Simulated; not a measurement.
# GePH5+ (doublet): correlated methods under varied settings

Aim: run GePH5+ (doublet) at one geometry under a spread of methods and options, and see what each costs and gives.

Computed with an electronic-structure code, Gaussian basis. Level: the settings change from run to run.

12 further runs of the same task are left out: 6 that didn't finish, 6 set aside as unsound or not needed.

## 1. The system

The geometry is a PBE0/def2-TZVP stationary point (not a proven minimum) of the parent state, kept for this charge and spin. No spin-orbit coupling is included. The filled d shell of Ge may be among the frozen orbitals whatever the setting's name suggests; the logs give the count.

7 atoms, charge 1, spin multiplicity 2.

Atoms are counted from 1 here; the program's logs count them from 0.

Bond lengths: Ge1–P2 2.322 Å, Ge1–H3 1.537 Å, Ge1–H4 1.537 Å, Ge1–H5 1.538 Å, P2–H6 1.421 Å, P2–H7 1.421 Å. Angles: P2–Ge1–H3 108.1°, P2–Ge1–H4 108.1°, P2–Ge1–H5 113.2°, H3–Ge1–H4 109.0°, H3–Ge1–H5 109.2°, H4–Ge1–H5 109.2°, Ge1–P2–H6 93.8°, Ge1–P2–H7 93.8°, H6–P2–H7 93.1°.

Coordinates:

```xyz
7

Ge   -0.0194    0.0000    0.6923
P     0.1032    0.0000   -1.6269
H     0.7081   -1.2513    1.2097
H     0.7081    1.2513    1.2097
H    -1.4630    0.0000    1.2228
H    -0.8631   -1.0313   -1.7718
H    -0.8631    1.0313   -1.7718
```

## 2. CISDT/STO-3G

Contents of in.yaml:

```yaml
crystal:
  periodic: [false, false, false]
  atoms:
    - {symbol: Ge, position_ang: [-0.019400, 0.000000, 0.692332]}
    - {symbol: P, position_ang: [0.103187, -0.000001, -1.626866]}
    - {symbol: H, position_ang: [0.708145, -1.251254, 1.209657]}
    - {symbol: H, position_ang: [0.708144, 1.251256, 1.209656]}
    - {symbol: H, position_ang: [-1.462963, 0.000000, 1.222775]}
    - {symbol: H, position_ang: [-0.863073, -1.031331, -1.771848]}
    - {symbol: H, position_ang: [-0.863074, 1.031328, -1.771848]}
basis:
  gaussian: {orbitals: STO-3G}
total_charge: 1
magnetization: {spin_polarized: false, initial_magnetization: 1}
correlation: {active_space: {ras: {orbitals: [11, 1, 6], electrons: 23, max_holes: 3, max_particles: 3}, fixed_orbitals: true}}
scf: {lower_state_search: off}
```

The run is started by

```bash
$ dft run in.yaml --threads 1 --pin off --events-out ev --progress --plain --max-ram 2393MiB
```

What it wrote:

```text
Functional definition: HF
  name "HF"
  cite "Fock, Z. Phys. 61, 126 (1930) doi:10.1007/BF01340294"
  parent pbe
  exchange = exact_x
  correlation = 0
these checks for a lower state are left out or cut short: stability, starts, cluster_reference, orbital_swaps, neighbouring_geometries, increment
343 factors; integrals over basis functions are off by at most 2.3e-5 eV
mean field evaluation 1: about -65071.3795 eV, gradient 8.3e0 eV
mean field evaluation 2: about -65071.3925 eV, gradient 8.2e0 eV
mean field evaluation 4: about -65071.9683 eV, gradient 6.8e-1 eV
mean field evaluation 8: about -65071.9742 eV, gradient 5.7e-7 eV
mean field -65071.97416269 eV, -2391.3509431107 hartree, gradient 2.5e-6 eV, S^2 0.750000; 0 other end points of the search recorded, 0 dependent functions left out
reference -65071.97416269 eV, -2391.3509431107 hartree; 26, 25 occupied and 6, 7 virtual orbitals, 343 factors
state -65074.84890843 eV, -2391.4565880678 hartree
Total energy: -65074.84890843 eV, -2391.4565880678 hartree
Checks for a lower state left out: stability, starts, cluster_reference, orbital_swaps, neighbouring_geometries, increment
```

It took 9.5 s on 1 thread of Intel Xeon at 2.50GHz, shared host.

From the report: 129,504 determinants.

## 3. BCCD on ROHF/6-31G*

Edit in.yaml of step 2 so:

```diff
@@ -11,6 +11,6 @@
 basis:
-  gaussian: {orbitals: STO-3G}
+  gaussian: {orbitals: "6-31G*", point_charges: [{charge: 0.50, position_ang: [4.441, -0.231, 0.421]}]}
 total_charge: 1
 magnetization: {spin_polarized: false, initial_magnetization: 1}
-correlation: {active_space: {ras: {orbitals: [11, 1, 6], electrons: 23, max_holes: 3, max_particles: 3}, fixed_orbitals: true}}
-scf: {lower_state_search: off}
+correlation: {method: bccd, electrons: outside_noble_gas, diis_vectors: 1}
+output: {forces: true}
```

Same command.

What it wrote (excerpt; [...] marks lines left out):

```text
Functional definition: HF
  name "HF"
  cite "Fock, Z. Phys. 61, 126 (1930) doi:10.1007/BF01340294"
  parent pbe
[...]
635 factors; integrals over basis functions are off by at most 8.1e-4 eV
[...]
mean field -65805.69569210 eV, -2418.3147119823 hartree, gradient 2.6e-6 eV, S^2 0.750000; 2 other end points of the search recorded, 0 dependent functions left out
[...]
determinant -65805.69569210 eV, -2418.3147119823 hartree, with singles and doubles -65811.38990126 eV, -2418.5239703090 hartree
determinant -65802.49380999 eV, -2418.1970449848 hartree, with singles and doubles -65808.80516541 eV, -2418.4289830185 hartree
19 core orbitals not correlated: weight in the atoms' cores, before any rotation towards them, 1.000 or more for the frozen orbitals, at most 0.000 for the correlated occupied ones
reference -65805.69569210 eV, -2418.3147119823 hartree; 7, 6 occupied and 38, 39 virtual orbitals, 635 factors
second order -4.47656316 eV of doubles, -0.04923886 eV of singles
cycle   1  -5.69288681 eV  change   -1.2e-1 eV  update   1.8e-2
[...]
cycle  22  -5.70149043 eV  change    1.4e-7 eV  update   1.1e-6
[...]
Total energy: -65811.39718253 eV, -2418.5242378909 hartree
Atom 0 at    -0.019400     0.000000     0.692332 Å, force     1.242072     0.021614     2.381407 eV/Å
Atom 1 at     0.103187    -0.000001    -1.626866 Å, force    -2.224271     0.004278     0.416476 eV/Å
Atom 2 at     0.708145    -1.251254     1.209657 Å, force     0.128401    -0.231593    -0.242517 eV/Å
Atom 3 at     0.708144     1.251256     1.209656 Å, force     0.128370     0.223247    -0.243576 eV/Å
Atom 4 at    -1.462963     0.000000     1.222775 Å, force    -0.542339    -0.004990    -0.711300 eV/Å
Atom 5 at    -0.863073    -1.031331    -1.771848 Å, force     0.504502    -0.302565    -0.836248 eV/Å
Atom 6 at    -0.863074     1.031328    -1.771848 Å, force     0.506984     0.303004    -0.833464 eV/Å
Dipole moment:    -0.230645     0.006802    -0.775133 e Å
```

It took 27 s on 1 thread of Intel Xeon at 2.50GHz, shared host; peak memory 0.27 GiB.

From the report: correlation -5.7015 eV; largest double amplitude 0.05.

## 4. CCSDT(Q)/B on ROHF/STO-3G

Edit in.yaml of step 3 so:

```diff
@@ -11,6 +11,6 @@
 basis:
-  gaussian: {orbitals: "6-31G*", point_charges: [{charge: 0.50, position_ang: [4.441, -0.231, 0.421]}]}
+  gaussian: {orbitals: STO-3G}
 total_charge: 1
 magnetization: {spin_polarized: false, initial_magnetization: 1}
-correlation: {method: bccd, electrons: outside_noble_gas, diis_vectors: 1}
+correlation: {method: ccsdt_q_b, electrons: outside_noble_gas, diis_vectors: 12}
 output: {forces: true}
```

Same command.

What it wrote (excerpt; [...] marks lines left out):

```text
Functional definition: HF
  name "HF"
  cite "Fock, Z. Phys. 61, 126 (1930) doi:10.1007/BF01340294"
  parent pbe
[...]
486 factors; integrals over basis functions are off by at most 3.5e-8 eV
[...]
mean field -65071.97433713 eV, -2391.3509495213 hartree, gradient 2.9e-6 eV, S^2 0.750000; 1 other end points of the search recorded, 0 dependent functions left out
[...]
determinant -65071.97433713 eV, -2391.3509495213 hartree, with singles and doubles -65074.91464640 eV, -2391.4590038938 hartree
determinant -65069.14472539 eV, -2391.2469632078 hartree, with singles and doubles -65072.23409072 eV, -2391.3604952896 hartree
19 core orbitals not correlated, not the lowest: weight in the atoms' cores, before any rotation towards them, 0.936 or more for the frozen orbitals, at most 0.045 for the correlated occupied ones
[...]
second order -1.94244125 eV of doubles, -0.01077239 eV of singles
cycle   1  -2.57370655 eV  change   -6.2e-1 eV  update   7.0e-2
[...]
cycle  15  -2.97351340 eV  change   -3.0e-7 eV  update   8.8e-7
perturbative correction -0.00107641 eV, -0.0000395572 hartree
[...]
Total energy: -65074.94892694 eV, -2391.4602636804 hartree
Atom 0 at    -0.019400     0.000000     0.692332 Å, force     1.627434     0.000002     3.230973 eV/Å
Atom 1 at     0.103187    -0.000001    -1.626866 Å, force    -2.382199    -0.000000     1.508250 eV/Å
Atom 2 at     0.708145    -1.251254     1.209657 Å, force    -0.580536     0.937823    -0.729991 eV/Å
Atom 3 at     0.708144     1.251256     1.209656 Å, force    -0.580535    -0.937824    -0.729991 eV/Å
Atom 4 at    -1.462963     0.000000     1.222775 Å, force     0.811686    -0.000000    -1.241180 eV/Å
Atom 5 at    -0.863073    -1.031331    -1.771848 Å, force     0.552075    -0.319210    -1.019030 eV/Å
Atom 6 at    -0.863074     1.031328    -1.771848 Å, force     0.552075     0.319210    -1.019030 eV/Å
Dipole moment:    -0.061949    -0.000000    -0.962259 e Å
```

It took 39 s on 1 thread of Intel Xeon at 2.50GHz, shared host; peak memory 0.33 GiB.

From the report: correlation -2.9746 eV; T1 0.011; largest double amplitude 0.08.

## 5. HF/6-31G*

Edit in.yaml of step 4 so:

```diff
@@ -11,6 +11,7 @@
 basis:
-  gaussian: {orbitals: STO-3G}
+  gaussian: {orbitals: "6-31G*"}
 total_charge: 1
-magnetization: {spin_polarized: false, initial_magnetization: 1}
-correlation: {method: ccsdt_q_b, electrons: outside_noble_gas, diis_vectors: 12}
-output: {forces: true}
+magnetization: {spin_polarized: true, initial_magnetization: 1}
+hamiltonian: {xc: hf}
+accuracy: high
+output: {forces: true, orbitals: {seedname: orbitals}}
```

Same command.

What it wrote (excerpt; [...] marks lines left out):

```text
Functional definition: HF
  name "HF"
  cite "Fock, Z. Phys. 61, 126 (1930) doi:10.1007/BF01340294"
  parent pbe
[...]
1295 factors; integrals over basis functions are off by at most 4.8e-9 eV
[...]
mean field -65807.22754901 eV, -2418.3710066851 hartree, gradient 4.6e-8 eV, S^2 0.760801; 0 other end points of the search recorded, 0 dependent functions left out
[...]
reference -65807.22754901 eV, -2418.3710066851 hartree; 26, 25 occupied and 38, 39 virtual orbitals, 1295 factors
Total energy: -65807.22754901 eV, -2418.3710066851 hartree
Atom 0 at    -0.019400     0.000000     0.692332 Å, force     1.521993     0.000002     3.147686 eV/Å
Atom 1 at     0.103187    -0.000001    -1.626866 Å, force    -3.112653    -0.000001     0.465061 eV/Å
Atom 2 at     0.708145    -1.251254     1.209657 Å, force    -0.081916     0.063391    -0.438065 eV/Å
Atom 3 at     0.708144     1.251256     1.209656 Å, force    -0.081916    -0.063391    -0.438064 eV/Å
Atom 4 at    -1.462963     0.000000     1.222775 Å, force    -0.166536    -0.000001    -0.972861 eV/Å
Atom 5 at    -0.863073    -1.031331    -1.771848 Å, force     0.960514     0.057146    -0.881879 eV/Å
Atom 6 at    -0.863074     1.031328    -1.771848 Å, force     0.960514    -0.057146    -0.881878 eV/Å
Dipole moment:    -0.075338    -0.000000    -0.845400 e Å
```

Wall time 11 s (1 thread of Intel Xeon at 2.50GHz, shared host).

From the report: ⟨S²⟩ of the determinant 0.761 (pure doublet: 0.75).

## 6. All runs side by side

```
                                      level         correlated  functions  energy (eV)   time
                               CISDT/STO-3G            valence         32  -65074.8489  9.5 s
BCCD on ROHF/6-31G* (beside a point charge)  outside noble gas         64  -65811.3972   27 s
                  CCSDT(Q)/B on ROHF/STO-3G  outside noble gas         32  -65074.9489   39 s
                                  HF/6-31G*                            64  -65807.2275   11 s
```

## 7. Outcome

| quantity | value |
| --- | --- |
| runs | 4 |
| quickest | CISDT/STO-3G, 9.5 s |
| slowest | CCSDT(Q)/B on ROHF/STO-3G, 39 s |

Total energies in different bases, with other cores or another treatment of relativity can't be set against each other. CCSDT(Q)/B on ROHF/STO-3G took 4 times as long as CISDT/STO-3G; the jobs differ in more than the method.
